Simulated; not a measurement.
# GeHCl (singlet): one geometry, many settings

What do other methods and options give for GeHCl (singlet) at this geometry, and how long do they take?

Method: the settings change from run to run; program: unnamed code, Gaussian basis.

15 further runs of the same task are left out: 8 that didn't finish, 7 set aside as unsound or not needed.

**1. The system**

The geometry is a PBE0/def2-TZVP stationary point (not a proven minimum). No spin-orbit coupling is included. The filled d shell of Ge may be among the frozen orbitals whatever the setting's name suggests; the logs give the count.

3 atoms, charge 0, spin multiplicity 1.

Atoms are counted from 1 here; the program's logs count them from 0.

Bond lengths: Ge1–Cl2 2.183 Å, Ge1–H3 1.600 Å. Angles: Cl2–Ge1–H3 93.7°.

**2. MP2 on UHF/cc-pVDZ**

File in.yaml:

```yaml
crystal:
  periodic: [false, false, false]
  atoms:
    - {symbol: Ge, position_ang: [0.000000, -0.033402, 0.707833]}
    - {symbol: Cl, position_ang: [0.000000, 0.024074, -1.474553]}
    - {symbol: H, position_ang: [0.000000, 1.560437, 0.853542]}
basis:
  gaussian: {orbitals: cc-pVDZ}
magnetization: {spin_polarized: true, initial_magnetization: 0}
hamiltonian: {pseudopotentials: {relativity: scalar}}
correlation: {method: mp2, electrons: all}
```

Command:

```sh
> dft run in.yaml --threads 1 --pin off --events-out ev --progress --plain --max-ram 2393MiB
```

Output:

```text
Functional definition: HF
  name "HF"
  cite "Fock, Z. Phys. 61, 126 (1930) doi:10.1007/BF01340294"
  parent pbe
  exchange = exact_x
  correlation = 0
566 factors; integrals over basis functions are off by at most 1.1e-3 eV
mean field evaluation 1: about -69491.6263 eV, gradient 9.0e0 eV
mean field evaluation 2: about -69491.6281 eV, gradient 9.0e0 eV
mean field evaluation 4: about -69492.2980 eV, gradient 7.4e-1 eV
mean field evaluation 8: about -69492.3071 eV, gradient 8.1e-5 eV
mean field evaluation 16: about -69492.3057 eV, gradient 4.8e-2 eV
mean field -69492.30706761 eV, -2553.7951811573 hartree, gradient 2.9e-6 eV, S^2 0.000000; 2 other end points of the search recorded, 0 dependent functions left out
reference -69492.30706761 eV, -2553.7951811573 hartree; 25, 25 occupied and 25, 25 virtual orbitals, 566 factors
second order -6.57695893 eV of doubles, -0.00000000 eV of singles
Total energy: -69498.88402654 eV, -2554.0368799398 hartree
Relativity: scalar
```

Run time: 1 s. Hardware: 1 thread of Arm Neoverse V2, shared host.

From the report: ⟨S²⟩ of the determinant 0.000 (pure singlet: 0.00).

**3. NEVPT2(4,4)/def2-SVP**

File in.yaml:

```yaml
crystal:
  periodic: [false, false, false]
  atoms:
    - {symbol: Ge, position_ang: [0.000000, -0.033402, 0.707833]}
    - {symbol: Cl, position_ang: [0.000000, 0.024074, -1.474553]}
    - {symbol: H, position_ang: [0.000000, 1.560437, 0.853542]}
basis:
  gaussian: {orbitals: def2-SVP}
correlation: {method: sc_nevpt2, electrons: valence, active_space: {window: {electrons: 4, orbitals: 4}}}
output: {forces: true}
```

Same command.

Output:

```text
Functional definition: HF
  name "HF"
  cite "Fock, Z. Phys. 61, 126 (1930) doi:10.1007/BF01340294"
  parent pbe
  exchange = exact_x
  correlation = 0
525 factors; integrals over basis functions are off by at most 1.4e-3 eV
mean field evaluation 1: about -68981.6508 eV, gradient 1.3e1 eV
mean field evaluation 2: about -68981.6529 eV, gradient 1.3e1 eV
mean field evaluation 4: about -68982.2855 eV, gradient 1.3e0 eV
mean field evaluation 8: about -68982.2948 eV, gradient 1.4e-4 eV
mean field -68982.29477596 eV, -2535.0525751377 hartree, gradient 3.4e-6 eV, S^2 0.000000; 0 other end points of the search recorded, 0 dependent functions left out; unrestricted orbitals would lower it
reference -68982.29477596 eV, -2535.0525751377 hartree; 25, 25 occupied and 30, 30 virtual orbitals, 525 factors
state -68983.16782837 eV, -2535.0846592222 hartree
state -68983.16782837 eV, -2535.0846592222 hartree; corrected -68991.61950335 eV, -2535.3952525486 hartree
the calculation of the forces begins
Total energy: -68991.61950335 eV, -2535.3952525486 hartree
Atom 0 at     0.000000    -0.033402     0.707833 Å, force    -0.000000     0.046387    -0.050856 eV/Å
Atom 1 at     0.000000     0.024074    -1.474553 Å, force     0.000000    -0.042911    -0.007868 eV/Å
Atom 2 at     0.000000     1.560437     0.853542 Å, force     0.000000    -0.003476     0.058724 eV/Å
Dipole moment:     0.000000     0.013940     0.347522 e Å
```

Wall time 2.5 s (1 thread of Arm Neoverse V2, shared host).

From the report: 18 determinants; active occupations 1.98, 1.94, 0.06, 0.03.

**4. CCSDT(Q) on RHF/cc-pVDZ**

File in.yaml:

```yaml
crystal:
  periodic: [false, false, false]
  atoms:
    - {symbol: Ge, position_ang: [0.000000, -0.033402, 0.707833]}
    - {symbol: Cl, position_ang: [0.000000, 0.024074, -1.474553]}
    - {symbol: H, position_ang: [0.000000, 1.560437, 0.853542]}
basis:
  gaussian: {orbitals: cc-pVDZ}
magnetization: {spin_polarized: false}
correlation: {method: ccsdt_q, electrons: outside_noble_gas}
accuracy: high
```

Same command.

Output:

```text
Functional definition: HF
  name "HF"
  cite "Fock, Z. Phys. 61, 126 (1930) doi:10.1007/BF01340294"
  parent pbe
  exchange = exact_x
  correlation = 0
1029 factors; integrals over basis functions are off by at most 4.4e-9 eV
mean field evaluation 1: about -68992.0374 eV, gradient 1.3e1 eV
mean field evaluation 2: about -68992.0445 eV, gradient 1.3e1 eV
mean field evaluation 4: about -68992.7067 eV, gradient 1.1e0 eV
mean field evaluation 8: about -68992.7162 eV, gradient 7.3e-4 eV
mean field evaluation 16: about -68992.7066 eV, gradient 2.4e-1 eV
mean field -68992.71620708 eV, -2535.4355556677 hartree, gradient 2.5e-8 eV, S^2 0.000000; 0 other end points of the search recorded, 0 dependent functions left out; unrestricted orbitals would lower it
19 core orbitals not correlated: weight in the atoms' cores, before any rotation towards them, 0.999 or more for the frozen orbitals, at most 0.001 for the correlated occupied ones
reference -68992.71620708 eV, -2535.4355556677 hartree; 6, 6 occupied and 25, 25 virtual orbitals, 1029 factors
second order -5.71278040 eV of doubles, -0.00000000 eV of singles
cycle   1  -6.26661691 eV  change   -5.5e-1 eV  update   8.0e-2
cycle   2  -6.56920384 eV  change   -3.0e-1 eV  update   3.7e-2
cycle   3  -6.70340693 eV  change   -1.3e-1 eV  update   2.5e-2
cycle   4  -6.68899925 eV  change    1.4e-2 eV  update   7.4e-3
cycle   5  -6.68905410 eV  change   -5.5e-5 eV  update   3.8e-3
cycle   6  -6.69116832 eV  change   -2.1e-3 eV  update   1.5e-3
cycle   7  -6.69083405 eV  change    3.3e-4 eV  update   6.7e-4
cycle   8  -6.69066898 eV  change    1.7e-4 eV  update   2.4e-4
cycle   9  -6.69074624 eV  change   -7.7e-5 eV  update   1.1e-4
cycle  10  -6.69077619 eV  change   -3.0e-5 eV  update   4.1e-5
cycle  11  -6.69077265 eV  change    3.5e-6 eV  update   1.7e-5
cycle  12  -6.69077013 eV  change    2.5e-6 eV  update   9.3e-6
cycle  13  -6.69076573 eV  change    4.4e-6 eV  update   3.4e-6
cycle  14  -6.69076666 eV  change   -9.3e-7 eV  update   1.8e-6
cycle  15  -6.69076855 eV  change   -1.9e-6 eV  update   8.3e-7
cycle  16  -6.69076908 eV  change   -5.3e-7 eV  update   3.6e-7
cycle  17  -6.69076908 eV  change    2.5e-9 eV  update   1.5e-7
cycle  18  -6.69076892 eV  change    1.5e-7 eV  update   8.2e-8
cycle  19  -6.69076891 eV  change    1.2e-8 eV  update   4.1e-8
cycle  20  -6.69076893 eV  change   -2.2e-8 eV  update   2.4e-8
cycle  21  -6.69076890 eV  change    2.9e-8 eV  update   2.6e-8
cycle  22  -6.69076890 eV  change    4.9e-9 eV  update   8.6e-9
cycle  23  -6.69076889 eV  change    2.2e-9 eV  update   3.7e-9
cycle  24  -6.69076889 eV  change   3.9e-10 eV  update   1.2e-9
perturbative correction -0.01404417 eV, -0.0005161136 hartree
Total energy: -68999.42102015 eV, -2535.6819530030 hartree
```

It took 4.9 s on 1 thread of Arm Neoverse V2, shared host.

From the report: correlation -6.7048 eV; T1 0.016; largest double amplitude 0.08.

**5. CCSD(T)/cc-pVDZ**

in.yaml: that of step 4 with these lines changed.

```diff
@@ -7,5 +7,7 @@
 basis:
-  gaussian: {orbitals: cc-pVDZ}
+  gaussian: {orbitals: cc-pVDZ, point_charges: [{charge: 1.00, position_ang: [4.489, 0.026, -0.542]}]}
 magnetization: {spin_polarized: false}
-correlation: {method: ccsdt_q, electrons: outside_noble_gas}
+hamiltonian: {xc: {name: PBE0}}
+correlation: {method: ccsd_t, electrons: outside_noble_gas}
 accuracy: high
+scf: {lower_state_search: full}
```

The command is unchanged.

Output:

```text
Functional definition: PBE0
  name "PBE0"
  cite "Adamo & Barone, J. Chem. Phys. 110, 6158 (1999) doi:10.1063/1.478522"
  cite "Perdew, Burke & Ernzerhof, Phys. Rev. Lett. 77, 3865 (1996) doi:10.1103/PhysRevLett.77.3865"
  parent pbe
  parameter a = 0.25
  parameter kappa = 0.804
  parameter beta = 0.06672455060314922
  exchange = (1 - a)*pbe_x(kappa = kappa, mu = beta*pi^2/3) + a*exact_x
  correlation = pbe_c(beta = beta)
1029 factors; integrals over basis functions are off by at most 4.4e-9 eV
mean field evaluation 1: about -69044.7259 eV, gradient 1.4e1 eV
mean field evaluation 2: about -69044.7659 eV, gradient 1.4e1 eV
mean field evaluation 4: about -69045.3696 eV, gradient 1.8e0 eV
mean field evaluation 8: about -69045.3838 eV, gradient 8.2e-2 eV
mean field evaluation 16: about -69045.3838 eV, gradient 1.8e-5 eV
mean field -69045.38380412 eV, -2537.3710541594 hartree, gradient 5.8e-8 eV, S^2 0.000000; 0 other end points of the search recorded, 0 dependent functions left out
19 core orbitals not correlated: weight in the atoms' cores, before any rotation towards them, 0.999 or more for the frozen orbitals, at most 0.001 for the correlated occupied ones
reference -68992.26514815 eV, -2535.4189795574 hartree; 6, 6 occupied and 25, 25 virtual orbitals, 1029 factors
second order -5.94572492 eV of doubles, -0.17611390 eV of singles
cycle   1  -6.50048148 eV  change   -3.9e-1 eV  update   7.4e-2
cycle   2  -6.67039267 eV  change   -1.7e-1 eV  update   2.7e-2
cycle   3  -6.73939663 eV  change   -6.9e-2 eV  update   1.2e-2
cycle   4  -6.73821850 eV  change    1.2e-3 eV  update   3.2e-3
cycle   5  -6.73806248 eV  change    1.6e-4 eV  update   1.1e-3
cycle   6  -6.73803313 eV  change    2.9e-5 eV  update   3.8e-4
cycle   7  -6.73806716 eV  change   -3.4e-5 eV  update   1.2e-4
cycle   8  -6.73811323 eV  change   -4.6e-5 eV  update   4.1e-5
cycle   9  -6.73811523 eV  change   -2.0e-6 eV  update   1.4e-5
cycle  10  -6.73811521 eV  change    1.6e-8 eV  update   4.6e-6
cycle  11  -6.73811598 eV  change   -7.6e-7 eV  update   1.6e-6
cycle  12  -6.73811636 eV  change   -3.8e-7 eV  update   5.4e-7
cycle  13  -6.73811650 eV  change   -1.5e-7 eV  update   2.1e-7
cycle  14  -6.73811639 eV  change    1.1e-7 eV  update   9.6e-8
cycle  15  -6.73811642 eV  change   -2.8e-8 eV  update   5.1e-8
cycle  16  -6.73811639 eV  change    2.7e-8 eV  update   3.4e-8
cycle  17  -6.73811640 eV  change   -1.2e-9 eV  update   2.5e-8
cycle  18  -6.73811661 eV  change   -2.1e-7 eV  update   1.1e-7
cycle  19  -6.73811668 eV  change   -7.0e-8 eV  update   3.8e-8
cycle  20  -6.73811671 eV  change   -2.9e-8 eV  update   1.4e-8
cycle  21  -6.73811671 eV  change   -1.2e-9 eV  update   5.9e-9
cycle  22  -6.73811671 eV  change   -1.3e-9 eV  update   2.3e-9
cycle  23  -6.73811671 eV  change  -1.3e-10 eV  update  8.4e-10
perturbative correction -0.17614057 eV, -0.0064730464 hartree
Total energy: -68999.17940542 eV, -2535.6730738257 hartree
```

Wall time 4 s (1 thread of Arm Neoverse V2, shared host).

From the report: correlation -6.9143 eV; T1 0.013; largest double amplitude 0.08. The orbitals are Kohn-Sham ones, so correlation energy and T1 don't compare with those on Hartree-Fock orbitals.

[end of part 1 of 2]
